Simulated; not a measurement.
# Cu3Pd (111): surface energy and levels

This session takes Cu3Pd and sets out to cut the (111) surface, relax it and get its surface energy and levels.

Program: an electronic-structure code. Level of theory: DFT PBE, scalar-relativistic, plane waves, PAW. These are calculated values, not measurements.

1 further run of the same task is left out (set aside as unsound or not needed).

**1. The structure to begin with**

Symmetry: Pm-3m, No. 221, cubic system. The conventional cell has a = 3.719 Å, b = 3.719 Å, c = 3.719 Å, α = 90.00°, β = 90.00°, γ = 90.00°. Around Cu (site symmetry 4/mmm) lie 8 Cu at 2.63 Å and 4 Pd at 2.63 Å. Pd (site symmetry m-3m) has 12 Cu at 2.63 Å as nearest neighbours.

As a file:

```cif
data_structure
_symmetry_space_group_name_H-M 'P 1'
_symmetry_Int_Tables_number 1
_cell_length_a 3.7195
_cell_length_b 3.7195
_cell_length_c 3.7195
_cell_angle_alpha 90.000
_cell_angle_beta 90.000
_cell_angle_gamma 90.000
_cell_volume 51.46
loop_
_atom_site_label
_atom_site_type_symbol
_atom_site_fract_x
_atom_site_fract_y
_atom_site_fract_z
_atom_site_occupancy
Cu1 Cu 0.00000 0.50000 0.50000 1
Cu2 Cu 0.50000 0.00000 0.50000 1
Cu3 Cu 0.50000 0.50000 0.00000 1
Pd1 Pd 0.00000 0.00000 0.00000 1
```

This cell was relaxed beforehand with the same method: volume 12.86 Å³/atom, gap on the mesh none (metal).

Bulk energy on matching settings, from an earlier run: -6712.1923 eV/atom.

**2. The (111) slab**

Planes are indexed in the bulk's conventional cell (Pm-3m (No. 221)), a = 3.719 Å, b = 3.719 Å, c = 3.719 Å, α = 90.00°, β = 90.00°, γ = 90.00°.

The slab is a (111) slab, 12.9 Å thick as cut, with 15 Å of vacuum; its outer planes are Cu3Pd (top) and Cu3Pd (bottom).

The slab as cut. Layers, bottom to top:

| plane | atoms per cell | height over the lowest (Å) |
| --- | --- | --- |
| 1 | Cu3Pd | 0.00 |
| 2 | Cu3Pd | 2.15 |
| 3 | Cu3Pd | 4.29 |
| 4 | Cu3Pd | 6.44 |
| 5 | Cu3Pd | 8.59 |
| 6 | Cu3Pd | 10.74 |
| 7 | Cu3Pd | 12.88 |

**3. The slab as cut, atoms at the bulk's places**

A dipole layer in the vacuum cancels the field that periodic copies would set up if the slab's two faces differ.

input.yaml

```yaml
crystal:
  lattice:
    - [5.2601562163, 0.0, 0.0]
    - [-2.6300781082, 4.5554289112, 0.0]
    - [0.0, 0.0, 27.8846986973]
  atoms:
    - { symbol: Cu, position: [0.1666666667, 0.8333333333, 0.2689647136] }
    - { symbol: Cu, position: [0.1666666667, 0.3333333333, 0.2689647136] }
    - { symbol: Cu, position: [0.6666666667, 0.8333333333, 0.2689647136] }
    - { symbol: Pd, position: [0.6666666667, 0.3333333333, 0.2689647136] }
    - { symbol: Cu, position: [0.8333333333, 0.1666666667, 0.3459764758] }
    - { symbol: Cu, position: [0.8333333333, 0.6666666667, 0.3459764758] }
    - { symbol: Cu, position: [0.3333333333, 0.1666666667, 0.3459764758] }
    - { symbol: Pd, position: [0.3333333333, 0.6666666667, 0.3459764758] }
    - { symbol: Cu, position: [0.5, 0.5, 0.4229882379] }
    - { symbol: Cu, position: [0.5, 0.0, 0.4229882379] }
    - { symbol: Cu, position: [0.0, 0.5, 0.4229882379] }
    - { symbol: Pd, position: [0.0, 0.0, 0.4229882379] }
    - { symbol: Cu, position: [0.1666666667, 0.8333333333, 0.5] }
    - { symbol: Cu, position: [0.1666666667, 0.3333333333, 0.5] }
    - { symbol: Cu, position: [0.6666666667, 0.8333333333, 0.5] }
    - { symbol: Pd, position: [0.6666666667, 0.3333333333, 0.5] }
    - { symbol: Cu, position: [0.8333333333, 0.1666666667, 0.5770117621] }
    - { symbol: Cu, position: [0.8333333333, 0.6666666667, 0.5770117621] }
    - { symbol: Cu, position: [0.3333333333, 0.1666666667, 0.5770117621] }
    - { symbol: Pd, position: [0.3333333333, 0.6666666667, 0.5770117621] }
    - { symbol: Cu, position: [0.5, 0.5, 0.6540235242] }
    - { symbol: Cu, position: [0.5, 0.0, 0.6540235242] }
    - { symbol: Cu, position: [0.0, 0.5, 0.6540235242] }
    - { symbol: Pd, position: [0.0, 0.0, 0.6540235242] }
    - { symbol: Cu, position: [0.1666666667, 0.8333333333, 0.7310352864] }
    - { symbol: Cu, position: [0.1666666667, 0.3333333333, 0.7310352864] }
    - { symbol: Cu, position: [0.6666666667, 0.8333333333, 0.7310352864] }
    - { symbol: Pd, position: [0.6666666667, 0.3333333333, 0.7310352864] }
basis:
  ecutwfc: 420
kpoints:
  mp_grid: { grid: [9, 9, 1] }
hamiltonian:
  xc: pbe
scf:
  occupations: { method: gaussian, width: 0.1 }
output:
  forces: true
  stress: true
  eigenvalues: true
efield:
  axis: 3
  dipole_correction: true
```

Run with:

```bash
$ dft run input.yaml --threads 4 --pin off --max-ram 10240MiB --backend cpu --events-out ev --progress --plain --runs-dir out
```

The log of the run:

```text
Warning: RAYON_NUM_THREADS=4 ignored (pool sized by the plan → 4); use --threads N
Engine: dft, aarch64-unknown-linux-gnu
Pseudopotentials: kind: paw
Pseudopotential: Cu, paw, valence charge 19, recommended cutoff 420 eV (normal), Cu.paw
Pseudopotential: Pd, paw, valence charge 18, recommended cutoff 420 eV (normal), Pd.paw
Functional definition: PBE
  parameter kappa = 0.804
  parameter beta = 0.06672455060314922
  exchange = pbe_x(kappa = kappa, mu = beta*pi^2/3)
  correlation = pbe_c(beta = beta)
Crystal: 28 atoms, lattice volume = 668.181 Å³
Basis set: ecut = 420 eV, 13083 PW (Γ), exchange–correlation on 72×72×384 points (8 copies of the dense FFT grid, shifted against one another)
Bands: 315, of which v1, the nominal top of the filled ones, is band 263 counted from 1 (262 counted from 0)
Symmetry: 6 space group operations
k-points: 12 of 81 (time reversal used)
Non-local potential: Cu, projectors of the file, l = 0: 3, l = 1: 2, l = 2: 3, l = 3: 1
Non-local potential: Pd, projectors of the file, l = 0: 2, l = 1: 2, l = 2: 2, l = 3: 1
PAW form: soft (Blöchl's): semilocal exchange-correlation on the pseudo side does not see the compensation charge
PAW one-centre angular grid: Cu, 590 points (default); XC on 64 Gauss nodes
PAW one-centre angular grid: Pd, 590 points (default); XC on 64 Gauss nodes
Initial density: superposition of atomic densities (neutral atoms: chi_scale 0, normalization atom), corrected by the library's trained network
Initial wavefunctions: pseudopotential atomic-orbital guess
Functional: x = pbe(κ = 0.804, μ = 0.2195149727645171), c = pbe(β = 0.06672455060314922)
SCF iter   1: F=—  HF=-187937.445573 eV  |F-HF|=—  |Δ(HF+E_count)|=         —  Δρ=2.95e-3  dr2=2.15e-1  ethr=1.77e-3  p=0.000 e·Å  D=2.76e-13 V/Å  ΔV_dip=-0.00 eV  dr2_dipole=1.77e-8  V_vac-E_F(+/−)=4.77/4.77 eV  ⟨swp⟩=6.2  Hψ=14464  notcnv=0  defer=335
efield: sawtooth ramp at fractional position 0.9500 (placed from the atoms, in the widest stretch of the axis that holds none; the zero of the levels goes with the place), width 0.1000; the density the first Hamiltonian is built on has a dipole p = 0.000 e·Å; the dipole correction subtracts the counter field D = 2.76e-13 V/Å, which shifts the + side's vacuum level by -0.00 eV against the − side's; the planar-averaged density in the ramp window peaks in size at 3.8e-5 e/Å³
preconditioner: auto → LDOS  [metal: Δε(μ)=0.041 eV  Ē_g=8.309 eV  σ=0.100 eV  W_gap=0.22  n_scr=190 (ndim 8)  ℏωp=24.9 eV  f_vac=0.437  D(μ)=8.25/eV (n_scr^D=42)  β→1.0]
SCF iter   2: F=—  HF=-187937.490309 eV  |F-HF|=—  |Δ(HF+E_count)|=   4.47e-2  Δρ=5.19e-3  dr2=1.63e-1  ethr=4.10e-5  p=-0.000 e·Å  D=-4.06e-7 V/Å  ΔV_dip=0.00 eV  dr2_dipole=2.96e-9  V_vac-E_F(+/−)=4.76/4.76 eV  ⟨swp⟩=2.0  Hψ=6175  notcnv=0  defer=402
SCF iter   3: F=—  HF=-187937.462537 eV  |F-HF|=—  |Δ(HF+E_count)|=   2.78e-2  Δρ=7.90e-4  dr2=1.08e-2  ethr=3.11e-5  p=-0.000 e·Å  D=-3.24e-7 V/Å  ΔV_dip=0.00 eV  dr2_dipole=3.13e-9  V_vac-E_F(+/−)=4.76/4.76 eV  ⟨swp⟩=2.0  Hψ=4952  notcnv=0  defer=402
SCF iter   4: F=—  HF=-187937.461675 eV  |F-HF|=—  |Δ(HF+E_count)|=   8.63e-4  Δρ=2.81e-4  dr2=6.15e-4  ethr=2.06e-6  p=-0.000 e·Å  D=-5.63e-7 V/Å  ΔV_dip=0.00 eV  dr2_dipole=9.52e-10  V_vac-E_F(+/−)=4.75/4.75 eV  ⟨swp⟩=2.0  Hψ=5058  notcnv=0  defer=402
SCF iter   5: F=—  HF=-187937.461764 eV  |F-HF|=—  |Δ(HF+E_count)|=   8.99e-5  Δρ=1.50e-4  dr2=1.25e-4  ethr=1.17e-7  p=-0.000 e·Å  D=-2.01e-7 V/Å  ΔV_dip=0.00 eV  dr2_dipole=2.08e-10  V_vac-E_F(+/−)=4.75/4.75 eV  ⟨swp⟩=2.3  Hψ=5073  notcnv=0  defer=402
SCF iter   6: F=—  HF=-187937.461847 eV  |F-HF|=—  |Δ(HF+E_count)|=   8.26e-5  Δρ=9.57e-5  dr2=4.05e-5  ethr=2.38e-8  p=-0.000 e·Å  D=-1.14e-7 V/Å  ΔV_dip=0.00 eV  dr2_dipole=7.00e-11  V_vac-E_F(+/−)=4.75/4.75 eV  ⟨swp⟩=2.2  Hψ=4997  notcnv=0  defer=402
SCF iter   7: F=—  HF=-187937.462891 eV  |F-HF|=—  |Δ(HF+E_count)|=   1.04e-3  Δρ=1.57e-5  dr2=1.72e-6  ethr=7.72e-9  p=-0.000 e·Å  D=-5.31e-8 V/Å  ΔV_dip=0.00 eV  dr2_dipole=2.49e-11  V_vac-E_F(+/−)=4.75/4.75 eV  ⟨swp⟩=2.0  Hψ=5058  notcnv=0  defer=401
SCF iter   8: F=—  HF=-187937.462894 eV  |F-HF|=—  |Δ(HF+E_count)|=   2.80e-6  Δρ=1.38e-5  dr2=1.02e-6  ethr=3.28e-10  p=-0.000 e·Å  D=-2.21e-8 V/Å  ΔV_dip=0.00 eV  dr2_dipole=5.10e-14  V_vac-E_F(+/−)=4.75/4.75 eV  ⟨swp⟩=3.3  Hψ=6815  notcnv=0  defer=401
SCF iter   9: F=—  HF=-187937.462895 eV  |F-HF|=—  |Δ(HF+E_count)|=   5.61e-7  Δρ=4.53e-6  dr2=1.21e-7  ethr=1.95e-10  p=-0.000 e·Å  D=-4.49e-9 V/Å  ΔV_dip=0.00 eV  dr2_dipole=4.62e-12  V_vac-E_F(+/−)=4.75/4.75 eV  ⟨swp⟩=2.1  Hψ=4945  notcnv=0  defer=401
SCF iter  10: F=-187937.462895 eV  HF=-187937.462895 eV  |F-HF|=1.24e-7  |Δ(HF+E_count)|=   1.02e-7  Δρ=1.77e-6  dr2=1.65e-8  ethr=1.90e-11  p=-0.000 e·Å  D=-4.31e-9 V/Å  ΔV_dip=0.00 eV  dr2_dipole=3.68e-13  V_vac-E_F(+/−)=4.75/4.75 eV  ⟨swp⟩=13.8  Hψ=19595  notcnv=0
SCF 1 converged in 10 iterations: F = -187937.462895 eV  dr2 = 1.65e-8
SCF converged after 10 iterations
Free energy (F): -187937.462895 eV
Harris-Foulkes:  -187937.462895 eV  (|F-HF|=1.24e-7)
Internal energy: -187937.419877 eV  (E = F + TS)
E sigma→0 (E₀):  -187937.441386 eV
Entropy (-TS):   -0.043018 eV (-1.536 meV/atom)
Fermi energy:    7.005103 eV
Dipole field:    D = -0.000000 V/Å  (p = -0.000002 e·Å, saw-weighted, corrected)
Work function:   Φ+ = 4.7484 eV   Φ− = 4.7483 eV
Levels:          The Fermi level and band energies are counted from a zero that moves with the ramp; work functions are not
--- Per-component energies (eV) ---
  E_band       = -13813.205654
  E_kinetic    = 9892.497534
  E_local      = -1146331.800405  (includes V_loc(G=0)·N_el)
  E_nonlocal   = 9757.469006
  E_hartree    = 564321.219518
  E_xc         = -3047.368363
  E_vxc        = -3888.888017  (∫ρ·V_xc dr)
  E_paw        = -61220.799337  (= ΣΔE_a)
  E_vpaw       = -11884.848047  (= ΣTr[D̂ρ^β])
  E_aug_tail   = 0.006747  (compensation charges beyond the density's cutoff)
  E_efield     = 0.000000  (sawtooth field / dipole correction)
  E_vefield    = 0.000000  (∫n·V_field dr)
  E_ewald      = 438691.355424
  E_smearing   = -0.043018  (= −TS)
  E_closure    = -0.000000  (closes the sum)
  Σ components = -187937.462895   (vs F -187937.462895, Δ=0.00e0)
--- Forces (eV/Å), atoms counted from 1 ---
  atom   1  Cu    -0.13347817     0.07706366     0.14311285
  atom   2  Cu     0.00000000    -0.15412732     0.14311285
  atom   3  Cu     0.13347817     0.07706366     0.14311285
  atom   4  Pd     0.00000000    -0.00000000    -0.02856971
  atom   5  Cu    -0.01345556     0.00776857    -0.06944696
  atom   6  Cu     0.00000000    -0.01553714    -0.06944696
  atom   7  Cu     0.01345556     0.00776857    -0.06944696
  atom   8  Pd     0.00000000    -0.00000000    -0.07121875
  atom   9  Cu    -0.01125001     0.00649520    -0.02173340
  atom  10  Cu     0.00000000    -0.01299039    -0.02173340
  atom  11  Cu     0.01125001     0.00649520    -0.02173340
  atom  12  Pd    -0.00000000     0.00000000    -0.05739303
  atom  13  Cu    -0.00000001     0.00000001     0.00000012
  atom  14  Cu     0.00000000    -0.00000001     0.00000012
  atom  15  Cu     0.00000001     0.00000001     0.00000012
  atom  16  Pd    -0.00000000    -0.00000000     0.00000041
  atom  17  Cu     0.01125001    -0.00649519     0.02173351
  atom  18  Cu    -0.00000000     0.01299039     0.02173351
  atom  19  Cu    -0.01125001    -0.00649519     0.02173351
  atom  20  Pd     0.00000000    -0.00000000     0.05739324
  atom  21  Cu     0.01345559    -0.00776859     0.06944696
  atom  22  Cu    -0.00000000     0.01553718     0.06944696
  atom  23  Cu    -0.01345559    -0.00776859     0.06944696
  atom  24  Pd    -0.00000000     0.00000000     0.07121877
  atom  25  Cu     0.13347818    -0.07706367    -0.14311270
  atom  26  Cu    -0.00000000     0.15412733    -0.14311270
  atom  27  Cu    -0.13347818    -0.07706367    -0.14311270
  atom  28  Pd     0.00000000     0.00000000     0.02856981
  max |Σ_I F_I| component: 1.90e-6 eV/Å
--- Stress (GPa, compression-positive) ---
       -1.222594       0.000000      -0.000000
        0.000000      -1.222594      -0.000000
       -0.000000      -0.000000      -0.536958
  P = ⅓ Tr σ = -0.9940 GPa (-9.940 kbar)
--- Band table (eV; the first three rows and the last of 12) ---
  k-point 0: bands = ["-105.1301", "-105.1254", "-105.1254", "-105.1089", "-105.1087", "-105.1043", "-105.1043", "-105.1043", "-105.1043", "-105.0794", "-105.0794", "-105.0750", "-105.0750", "-105.0749", "-105.0749", "-104.9213", "-104.9213", "-104.9168", "-104.9168", "-104.9168", "-104.9168", "-77.2047", "-77.1800", "-77.1800", "-77.1166", "-77.1166", "-76.8510", "-76.8510", "-62.5645", "-62.5356", "-62.5356", "-62.5304", "-62.5304", "-62.5068", "-62.5067", "-62.5052", "-62.5052", "-62.5040", "-62.5040", "-62.5018", "-62.4991", "-62.4991", "-62.4835", "-62.4811", "-62.4811", "-62.4795", "-62.4795", "-62.4783", "-62.4761", "-62.4761", "-62.4758", "-62.4750", "-62.4750", "-62.4733", "-62.4733", "-62.4577", "-62.4577", "-62.4560", "-62.4560", "-62.4542", "-62.4528", "-62.4525", "-62.4523", "-62.4486", "-62.4486", "-62.4484", "-62.4484", "-62.4283", "-62.4283", "-62.4283", "-62.4283", "-62.4265", "-62.4265", "-62.3666", "-62.3666", "-62.3399", "-62.3399", "-62.3399", "-62.3399", "-62.3116", "-62.3116", "-62.3111", "-62.3111", "-62.3111", "-62.3111", "-62.2441", "-62.2441", "-62.2391", "-62.2391", "-62.2391", "-62.2391", "-42.9452", "-42.9395", "-42.9395", "-42.9279", "-42.9272", "-42.9118", "-42.9118", "-42.9115", "-42.9115", "-42.8667", "-42.8667", "-42.8536", "-42.8536", "-42.8536", "-42.8536", "-42.6333", "-42.6333", "-42.6333", "-42.6333", "-42.5200", "-42.5200", "-1.3153", "-0.8369", "-0.1215", "0.7499", "1.5127", "1.9027", "1.9169", "1.9608", "1.9608", "2.0953", "2.0953", "2.2319", "2.2319", "2.3273", "2.3273", "2.4989", "2.4989", "2.6957", "2.6957", "2.7764", "2.7764", "2.7909", "2.7909", "2.8018", "2.9007", "2.9143", "2.9691", "2.9691", "3.0010", "3.0749", "3.0966", "3.1885", "3.1936", "3.1936", "3.3551", "3.4229", "3.4365", "3.5266", "3.5266", "3.8631", "3.9200", "3.9200", "4.1025", "4.1503", "4.1735", "4.1735", "4.2143", "4.2143", "4.2381", "4.2621", "4.3381", "4.3875", "4.3965", "4.3969", "4.3969", "4.4326", "4.4326", "4.4444", "4.4444", "4.4858", "4.4858", "4.4963", "4.5336", "4.5336", "4.5345", "4.5455", "4.5455", "4.5935", "4.5935", "4.6044", "4.6471", "4.6596", "4.6596", "4.6622", "4.6622", "4.6634", "4.6879", "4.6879", "4.6886", "4.6886", "4.8896", "4.8896", "4.8896", "5.0779", "5.0779", "5.1071", "5.1590", "5.1677", "5.1677", "5.1880", "5.1880", "5.2063", "5.2335", "5.2335", "5.3050", "5.3050", "5.3296", "5.3296", "5.4176", "5.5234", "5.5439", "5.5439", "5.5843", "5.5843", "5.6211", "5.6211", "5.6251", "5.6742", "5.6742", "5.7060", "5.7194", "5.7509", "5.7674", "5.7860", "5.7860", "5.7978", "5.8091", "5.8091", "5.8203", "5.8496", "5.8999", "5.9015", "5.9163", "5.9163", "5.9351", "6.0546", "6.0546", "6.0860", "6.0860", "6.1192", "6.1192", "6.1432", "6.1432", "6.1493", "6.1493", "6.1880", "6.1880", "6.2447", "6.2447", "6.3270", "6.3270", "6.4097", "6.4115", "6.4115", "6.5214", "6.5214", "6.7958", "6.8324", "7.2858", "7.2858", "7.2876", "7.7346", "7.9663", "7.9663", "8.4618", "8.5298", "8.5298", "8.8837", "8.8837", "8.9729", "9.0446", "9.0446", "9.1582", "9.1892", "9.1892", "9.1976", "9.1976", "9.2287", "9.2725", "11.3652", "11.6712", "11.8731", "11.8731", "12.1521", "12.2570", "12.2570", "12.5950", "12.6217", "12.6217", "12.6916", "13.0942", "13.1213", "13.1213", "13.5691", "13.6829", "13.9281", "14.0221", "14.0221", "14.4547", "15.2465", "15.2465", "15.4923", "15.4923", "15.6002", "15.6164", "15.7927", "15.9825", "16.7502", "16.7502", "16.7511", "16.8119", "16.8119", "16.8450"]
[... 3 lines left out ...]
```

It took 3.8 min on 4 threads of Arm Neoverse N1, shared host; peak memory 4.5 GiB.

Read from this run: work function 4.75 eV.

Plane-averaged electrostatic potential energy of an electron across the slab, counted from the Fermi level:

(z (Å), V (eV)): (1.74, 4.75), (2.32, 4.75), (2.61, 4.75), (3.20, 4.75), (3.78, 4.75), (4.36, 4.74), (4.65, 4.72), (5.23, 4.64), (5.81, 4.24), (6.10, 3.64), (6.68, -1.00), (7.26, -15.14), (7.84, -13.09), (8.13, -5.51), (8.71, -0.06), (9.29, -13.02), (9.59, -17.03), (10.17, -8.76), (10.75, 0.46), (11.33, -10.18), (11.62, -16.08), (12.20, -11.78), (12.78, 0.26), (13.07, -0.72), (13.65, -14.32), (14.23, -14.32), (14.81, -0.72), (15.10, 0.26), (15.69, -11.78), (16.27, -16.08), (16.56, -10.18), (17.14, 0.46), (17.72, -8.76), (18.30, -17.03), (18.59, -13.02), (19.17, -0.06), (19.75, -5.51), (20.04, -13.09), (20.62, -15.14), (21.20, -1.00), (21.78, 3.64), (22.08, 4.24), (22.66, 4.64), (23.24, 4.72), (23.53, 4.74), (24.11, 4.75), (24.69, 4.75), (25.27, 4.75), (25.56, 4.75), (26.14, 4.75)

(Continued in part 2 of 2.)
